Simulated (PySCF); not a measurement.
# Hg²⁺: changing the method

Aim: see what other levels and later steps give for Hg²⁺.

The runs use PySCF 2.14.0; each script names its method and basis.

2 further runs of the same task are left out: 1 for a known fault of the program, 1 that didn't finish.

## Step 1: The atom

Hg²⁺: 1 atom, charge 2, spin multiplicity 1.

## Step 2: The base run

input.py

```python
from pyscf import gto, scf, mp

mol = gto.M(
    atom='Hg 0 0 0',
    basis='sapporo-dkh3-dzp-2012',
    charge=2,
    spin=0,
    verbose=4,
)
mf = scf.RHF(mol)
mf = mf.sfx2c1e()
mf.kernel()
mp.MP2(mf, frozen=23).kernel()
mf.dip_moment()
print('orbital energies (hartree):', mf.mo_energy[..., max(0, mol.nelec[1]-3):mol.nelec[0]+3].round(4))
```

Run with:

```
$ python input.py
```

What it wrote, cut to the lines that bear on the results:

```text
[lines on the frontier levels of each cycle are left out]
PySCF version 2.14.0

[INPUT] verbose = 4
[INPUT] num. atoms = 1
[INPUT] num. electrons = 78
[INPUT] charge = 2
[INPUT] spin (= nelec alpha-beta = 2S) = 0
[INPUT] symmetry False subgroup None
[INPUT] Mole.unit = angstrom
[INPUT] Symbol           X                Y                Z      unit          X                Y                Z       unit  Magmom
[INPUT]  1 Hg     0.000000000000   0.000000000000   0.000000000000 AA    0.000000000000   0.000000000000   0.000000000000 Bohr   0.0

nuclear repulsion = 0
number of shells = 21
number of NR pGTOs = 218
number of NR cGTOs = 65
basis = sapporo-dkh3-dzp-2012
ecp = {}

******** <class 'pyscf.x2c.sfx2c1e.sfX2C1eRHF'> ********
method = sfX2C1eRHF
initial guess = minao
damping factor = 0
level_shift factor = 0
DIIS = <class 'pyscf.scf.diis.CDIIS'>
diis_start_cycle = 1
diis_space = 8
diis_damp = 0
SCF conv_tol = 1e-09
SCF conv_tol_grad = None
SCF max_cycles = 50
direct_scf = True
direct_scf_tol = 1e-13

******** <class 'pyscf.x2c.sfx2c1e.SpinFreeX2CHelper'> ********
approx = 1e
xuncontract = 1
Set gradient conv threshold to 3.16228e-05
Initial guess from minao.
init E= -19621.4709298682
cycle= 1 E= -19620.5789422798  delta_E= 0.892  |g|= 0.373  |ddm|= 2.74
cycle= 2 E= -19620.597638935  delta_E= -0.0187  |g|= 0.298  |ddm|= 0.363
cycle= 3 E= -19620.6031843552  delta_E= -0.00555  |g|= 0.0272  |ddm|= 0.128
cycle= 4 E= -19620.6032300457  delta_E= -4.57e-05  |g|= 0.00196  |ddm|= 0.0132
cycle= 5 E= -19620.6032305328  delta_E= -4.87e-07  |g|= 0.000265  |ddm|= 0.00204
cycle= 6 E= -19620.6032305376  delta_E= -4.83e-09  |g|= 6.76e-06  |ddm|= 0.000226
cycle= 7 E= -19620.6032305376  delta_E= -3.64e-12  |g|= 3.85e-07  |ddm|= 5.14e-06
Extra cycle  E= -19620.6032305376  delta_E= -7.28e-12  |g|= 9.53e-08  |ddm|= 2.7e-07
converged SCF energy = -19620.6032305376

******** <class 'pyscf.mp.mp2.RMP2'> ********
nocc = 16, nmo = 42
frozen orbitals 23
E(RMP2) = -19621.098758576  E_corr = -0.495528038394731
E(SCS-RMP2) = -19621.0373836664  E_corr = -0.434153128780205
E_corr(same-spin) = -0.185169827646314
E_corr(oppo-spin) = -0.310358210748417
Dipole moment(X, Y, Z, Debye):  0.00000,  0.00000,  0.00000
orbital energies (hartree): [-1.2955 -1.2955 -1.2955 -0.6198 -0.2303 -0.2303]
```

Run time: 8 s. Hardware: 1 thread, shared host.

In short: E(SCF) = -19620.603231 Eh, 7 cycles, E(MP2) − E(SCF) = -0.49553 Eh.

## Step 3: Stability test

Run 1 changes step after the SCF: mp2 → stability.

Changes to input.py since step 2:

```diff
@@ -1,2 +1,2 @@
-from pyscf import gto, scf, mp
+from pyscf import gto, scf
 
@@ -12,3 +12,3 @@
 mf.kernel()
-mp.MP2(mf, frozen=23).kernel()
+mf.stability(internal=True, external=True)
 mf.dip_moment()
```

Run with:

```
$ python input.py
```

What it wrote, cut to the lines that bear on the results:

```text
[lines on the frontier levels of each cycle are left out]
[... 39 set-up lines left out, the same as in an earlier log ...]
init E= -19621.4709298682
cycle= 1 E= -19620.5789422798  delta_E= 0.892  |g|= 0.373  |ddm|= 2.74
cycle= 2 E= -19620.597638935  delta_E= -0.0187  |g|= 0.298  |ddm|= 0.363
cycle= 3 E= -19620.6031843552  delta_E= -0.00555  |g|= 0.0272  |ddm|= 0.128
cycle= 4 E= -19620.6032300457  delta_E= -4.57e-05  |g|= 0.00196  |ddm|= 0.0132
cycle= 5 E= -19620.6032305328  delta_E= -4.87e-07  |g|= 0.000265  |ddm|= 0.00204
cycle= 6 E= -19620.6032305376  delta_E= -4.83e-09  |g|= 6.76e-06  |ddm|= 0.000226
cycle= 7 E= -19620.6032305376  delta_E= -3.64e-12  |g|= 3.85e-07  |ddm|= 5.14e-06
Extra cycle  E= -19620.6032305376  delta_E= -7.28e-12  |g|= 9.53e-08  |ddm|= 2.7e-07
converged SCF energy = -19620.6032305376
rhf_internal: lowest eigs of H = [1.20392832 1.20392853 1.20392963]
<class 'pyscf.x2c.sfx2c1e.sfX2C1eRHF'> wavefunction is stable in the internal stability analysis
rhf_real2complex: lowest eigs of H = [0.26178178 0.261782   0.2617837 ]
<class 'pyscf.x2c.sfx2c1e.sfX2C1eRHF'> wavefunction is stable in the real -> complex stability analysis
rhf_external: lowest eigs of H = [0.21501132 0.2150141  0.21501838]
<class 'pyscf.x2c.sfx2c1e.sfX2C1eRHF'> wavefunction is stable in the RHF/RKS -> UHF/UKS stability analysis
Dipole moment(X, Y, Z, Debye):  0.00000,  0.00000,  0.00000
orbital energies (hartree): [-1.2955 -1.2955 -1.2955 -0.6198 -0.2303 -0.2303]
```

Run time: 9 s. Hardware: 1 thread, shared host.

Outcome: E(SCF) = -19620.603231 Eh (no change), 7 cycles, internal stable; real -> complex stable; RHF/RKS -> UHF/UKS stable.

## Step 4: ROHF

Run 2 changes SCF type: RHF → ROHF.

Changes to input.py since step 2:

```diff
@@ -9,3 +9,3 @@
 )
-mf = scf.RHF(mol)
+mf = scf.ROHF(mol)
 mf = mf.sfx2c1e()
```

Run with:

```
$ python input.py
```

What it wrote, cut to the lines that bear on the results:

```text
[lines on the frontier levels of each cycle are left out]
[... 19 set-up lines left out, the same as in an earlier log ...]
******** <class 'pyscf.x2c.sfx2c1e.sfX2C1eROHF'> ********
method = sfX2C1eROHF
[... 12 set-up lines left out, the same as in an earlier log ...]
num. doubly occ = 39  num. singly occ = 0
[... 5 set-up lines left out, the same as in an earlier log ...]
init E= -19621.4709298682
cycle= 1 E= -19620.5789422797  delta_E= 0.892  |g|= 0.373  |ddm|= 1.94
cycle= 2 E= -19620.597638935  delta_E= -0.0187  |g|= 0.298  |ddm|= 0.256
cycle= 3 E= -19620.6031843552  delta_E= -0.00555  |g|= 0.0272  |ddm|= 0.0904
cycle= 4 E= -19620.6032300456  delta_E= -4.57e-05  |g|= 0.00196  |ddm|= 0.00937
cycle= 5 E= -19620.6032305327  delta_E= -4.87e-07  |g|= 0.000265  |ddm|= 0.00144
cycle= 6 E= -19620.6032305376  delta_E= -4.87e-09  |g|= 6.76e-06  |ddm|= 0.00016
cycle= 7 E= -19620.6032305376  delta_E= 3.64e-12  |g|= 3.85e-07  |ddm|= 3.64e-06
Extra cycle  E= -19620.6032305376  delta_E=    0  |g|= 9.53e-08  |ddm|= 1.91e-07
converged SCF energy = -19620.6032305376

WARN: RMP2 method does not support ROHF method. ROHF object is converted to UHF object and UMP2 method is called.

******** <class 'pyscf.mp.ump2.UMP2'> ********
nocc = (np.int64(16), np.int64(16)), nmo = (42, 42)
frozen orbitals 23
E(UMP2) = -19621.098758576  E_corr = -0.495528038394743
E(SCS-UMP2) = -19621.0373836664  E_corr = -0.434153128780217
E_corr(same-spin) = -0.185169827646318
E_corr(oppo-spin) = -0.310358210748426
Dipole moment(X, Y, Z, Debye):  0.00000,  0.00000,  0.00000
orbital energies (hartree): [-1.2955 -1.2955 -1.2955 -0.6198 -0.2303 -0.2303]
```

It took 8.5 s on 1 thread, shared host.

This run: E(SCF) = -19620.603231 Eh (no change), 7 cycles, E(MP2) − E(SCF) = -0.49553 Eh.

## Step 5: B3lyp5 (RKS)

Run 3 changes functional: none (Hartree–Fock) → b3lyp5; SCF type: RHF → RKS; step after the SCF: mp2 → analyze.

input.py

```python
from pyscf import gto, dft

mol = gto.M(
    atom='Hg 0 0 0',
    basis='sapporo-dkh3-dzp-2012',
    charge=2,
    spin=0,
    verbose=4,
)
mf = dft.RKS(mol, xc='b3lyp5')
mf = mf.sfx2c1e()
mf.kernel()
mf.analyze()
print('orbital energies (hartree):', mf.mo_energy[..., max(0, mol.nelec[1]-3):mol.nelec[0]+3].round(4))
```

Run with:

```
$ python input.py
```

What it wrote:

```text
[... 19 set-up lines left out, the same as in an earlier log ...]
******** <class 'pyscf.x2c.sfx2c1e.sfX2C1eRKS'> ********
method = sfX2C1eRKS
[... 12 set-up lines left out, the same as in an earlier log ...]
XC library pyscf.dft.libxc version 7.0.0
    S. Lehtola, C. Steigemann, M. J.T. Oliveira, and M. A.L. Marques.,  SoftwareX 7, 1–5 (2018)
XC functionals = b3lyp5
    P. A. M. Dirac.,  Math. Proc. Cambridge Philos. Soc. 26, 376 (1930)
    F. Bloch.,  Z. Phys. 57, 545 (1929)
    A. D. Becke.,  Phys. Rev. A 38, 3098 (1988)
    C. Lee, W. Yang, and R. G. Parr.,  Phys. Rev. B 37, 785 (1988)
    B. Miehlich, A. Savin, H. Stoll, and H. Preuss.,  Chem. Phys. Lett. 157, 200 (1989)
    S. H. Vosko, L. Wilk, and M. Nusair.,  Can. J. Phys. 58, 1200 (1980)
radial grids:
    Treutler-Ahlrichs [JCP 102, 346 (1995); DOI:10.1063/1.469408] (M4) radial grids
[... 1 set-up line left out, the same as in an earlier log ...]
becke partition: Becke, JCP 88, 2547 (1988); DOI:10.1063/1.454033
pruning grids: <function nwchem_prune>
grids dens level: 3
symmetrized grids: False
atomic radii adjust function: <function treutler_atomic_radii_adjust>
small_rho_cutoff = 0
[... 6 set-up lines left out, the same as in an earlier log ...]
tot grids = 23744
init E= -19627.3631353891
  HOMO = -0.376923218042825  LUMO = -0.260899947354151  gap/eV = 3.15715
cycle= 1 E= -19626.3337543864  delta_E= 1.03  |g|= 0.564  |ddm|= 2.77
  HOMO = -1.21142967466343  LUMO = -0.860051350458873  gap/eV = 9.56149
cycle= 2 E= -19626.3380427336  delta_E= -0.00429  |g|= 0.71  |ddm|= 0.642
  HOMO = -1.12807794768038  LUMO = -0.827987957561882  gap/eV = 8.16586
cycle= 3 E= -19626.3753866592  delta_E= -0.0373  |g|= 0.0561  |ddm|= 0.298
  HOMO = -1.1092273416512  LUMO = -0.819069757087906  gap/eV = 7.89559
cycle= 4 E= -19626.3758166828  delta_E= -0.00043  |g|= 0.00567  |ddm|= 0.0372
  HOMO = -1.11000110049918  LUMO = -0.819232082463418  gap/eV = 7.91223
cycle= 5 E= -19626.3758200423  delta_E= -3.36e-06  |g|= 0.000107  |ddm|= 0.00285
  HOMO = -1.11000763019691  LUMO = -0.81923366885102  gap/eV = 7.91236
cycle= 6 E= -19626.3758200427  delta_E= -3.53e-10  |g|= 8.75e-07  |ddm|= 3.37e-05
  HOMO = -1.11000738398727  LUMO = -0.819233558698663  gap/eV = 7.91236
Extra cycle  E= -19626.3758200427  delta_E= 1.09e-11  |g|= 8.99e-07  |ddm|= 7.72e-07
converged SCF energy = -19626.3758200427
**** SCF Summaries ****
Total Energy =                      -19626.375820042674604
Nuclear Repulsion Energy =               0.000000000000000
One-electron Energy =               -26832.757907353265182
Two-electron Energy =                 7206.382087310590578
Two-electron Coulomb Energy =         7584.487380510216099
DFT Exchange-Correlation Energy =     -378.105293199625464
HOMO-LUMO gap [eV] =                     7.912358804440261
**** MO energy ****
MO #1   energy= -3051.05105219795  occ= 2
MO #2   energy= -542.495929936849  occ= 2
MO #3   energy= -470.078369736387  occ= 2
MO #4   energy= -470.078369736371  occ= 2
MO #5   energy= -470.078369736344  occ= 2
MO #6   energy= -129.841890919885  occ= 2
MO #7   energy= -108.739035988913  occ= 2
MO #8   energy= -108.739035988782  occ= 2
MO #9   energy= -108.739035988613  occ= 2
MO #10  energy= -85.528872033885   occ= 2
MO #11  energy= -85.5288720338575  occ= 2
MO #12  energy= -85.528872033856   occ= 2
MO #13  energy= -85.5288720338472  occ= 2
MO #14  energy= -85.5288720338162  occ= 2
MO #15  energy= -29.3685460568436  occ= 2
MO #16  energy= -22.3845280946558  occ= 2
MO #17  energy= -22.3845280944456  occ= 2
MO #18  energy= -22.3845280943735  occ= 2
MO #19  energy= -13.8137083324495  occ= 2
MO #20  energy= -13.8137083321791  occ= 2
MO #21  energy= -13.8137083321725  occ= 2
MO #22  energy= -13.8137083321677  occ= 2
MO #23  energy= -13.8137083319611  occ= 2
MO #24  energy= -5.1955617834517   occ= 2
MO #25  energy= -4.41403988099381  occ= 2
MO #26  energy= -4.414039880916    occ= 2
MO #27  energy= -4.41403988090181  occ= 2
MO #28  energy= -4.41403988089704  occ= 2
MO #29  energy= -4.41403988089061  occ= 2
MO #30  energy= -4.4140398808813   occ= 2
MO #31  energy= -4.41403988077201  occ= 2
MO #32  energy= -3.29011610495909  occ= 2
MO #33  energy= -3.29011610489126  occ= 2
MO #34  energy= -3.29011610487233  occ= 2
MO #35  energy= -1.11000738402141  occ= 2
MO #36  energy= -1.11000738400853  occ= 2
MO #37  energy= -1.11000738400314  occ= 2
MO #38  energy= -1.11000738399203  occ= 2
MO #39  energy= -1.11000738398727  occ= 2
MO #40  energy= -0.819233558698663 occ= 0
MO #41  energy= -0.439450086922317 occ= 0
MO #42  energy= -0.43945008691188  occ= 0
MO #43  energy= -0.439450086907978 occ= 0
MO #44  energy= -0.238585715909616 occ= 0
MO #45  energy= 0.242350673069967  occ= 0
MO #46  energy= 0.242350673111124  occ= 0
MO #47  energy= 0.242350673135291  occ= 0
MO #48  energy= 0.242350673150185  occ= 0
MO #49  energy= 0.242350673162839  occ= 0
MO #50  energy= 0.88062539611336   occ= 0
MO #51  energy= 0.880625396194634  occ= 0
MO #52  energy= 0.880625396207854  occ= 0
MO #53  energy= 0.880625396217077  occ= 0
MO #54  energy= 0.880625396225767  occ= 0
MO #55  energy= 0.880625396251409  occ= 0
MO #56  energy= 0.88062539636062   occ= 0
MO #57  energy= 1.84032425542844   occ= 0
MO #58  energy= 2.79284981652679   occ= 0
MO #59  energy= 2.79284981654374   occ= 0
MO #60  energy= 2.79284981657202   occ= 0
MO #61  energy= 4.37810076292583   occ= 0
MO #62  energy= 4.37810076296298   occ= 0
MO #63  energy= 4.37810076299847   occ= 0
MO #64  energy= 4.37810076301474   occ= 0
MO #65  energy= 4.37810076307892   occ= 0
 ** Mulliken pop on meta-lowdin orthogonal AOs  **
 ** Mulliken pop  **
pop of  0 Hg 1s           2.00000
pop of  0 Hg 2s           2.00000
pop of  0 Hg 3s           2.00000
pop of  0 Hg 4s           2.00000
pop of  0 Hg 5s           1.99934
pop of  0 Hg 6s           0.00029
pop of  0 Hg 7s           0.00025
pop of  0 Hg 8s           0.00013
pop of  0 Hg 2px          2.00000
pop of  0 Hg 2py          2.00000
pop of  0 Hg 2pz          2.00000
pop of  0 Hg 3px          2.00000
pop of  0 Hg 3py          2.00000
pop of  0 Hg 3pz          2.00000
pop of  0 Hg 4px          1.99999
pop of  0 Hg 4py          1.99999
pop of  0 Hg 4pz          1.99999
pop of  0 Hg 5px          1.99964
pop of  0 Hg 5py          1.99964
pop of  0 Hg 5pz          1.99964
pop of  0 Hg 6px          0.00007
pop of  0 Hg 6py          0.00007
pop of  0 Hg 6pz          0.00007
pop of  0 Hg 7px          0.00031
pop of  0 Hg 7py          0.00031
pop of  0 Hg 7pz          0.00031
pop of  0 Hg 3dxy         2.00000
pop of  0 Hg 3dyz         2.00000
pop of  0 Hg 3dz^2        2.00000
pop of  0 Hg 3dxz         2.00000
pop of  0 Hg 3dx2-y2      2.00000
pop of  0 Hg 4dxy         1.99999
pop of  0 Hg 4dyz         1.99999
pop of  0 Hg 4dz^2        1.99999
pop of  0 Hg 4dxz         1.99999
pop of  0 Hg 4dx2-y2      1.99999
pop of  0 Hg 5dxy         1.99969
pop of  0 Hg 5dyz         1.99969
pop of  0 Hg 5dz^2        1.99969
pop of  0 Hg 5dxz         1.99969
pop of  0 Hg 5dx2-y2      1.99969
pop of  0 Hg 6dxy         0.00027
pop of  0 Hg 6dyz         0.00027
pop of  0 Hg 6dz^2        0.00027
pop of  0 Hg 6dxz         0.00027
pop of  0 Hg 6dx2-y2      0.00027
pop of  0 Hg 7dxy         0.00005
pop of  0 Hg 7dyz         0.00005
pop of  0 Hg 7dz^2        0.00005
pop of  0 Hg 7dxz         0.00005
pop of  0 Hg 7dx2-y2      0.00005
pop of  0 Hg 4f-3         1.99995
pop of  0 Hg 4f-2         1.99995
pop of  0 Hg 4f-1         1.99995
pop of  0 Hg 4f+0         1.99995
pop of  0 Hg 4f+1         1.99995
pop of  0 Hg 4f+2         1.99995
pop of  0 Hg 4f+3         1.99995
pop of  0 Hg 5f-3         0.00005
pop of  0 Hg 5f-2         0.00005
pop of  0 Hg 5f-1         0.00005
pop of  0 Hg 5f+0         0.00005
pop of  0 Hg 5f+1         0.00005
pop of  0 Hg 5f+2         0.00005
pop of  0 Hg 5f+3         0.00005
 ** Mulliken atomic charges  **
charge of    0Hg =      2.00000
Dipole moment(X, Y, Z, Debye):  0.00000,  0.00000,  0.00000
orbital energies (hartree): [-1.11   -1.11   -1.11   -0.8192 -0.4395 -0.4395]
```

Wall time 9.3 s (1 thread, shared host).

Result: E(SCF) = -19626.375820 Eh, 6 cycles.

(Continued in part 2 of 2.)
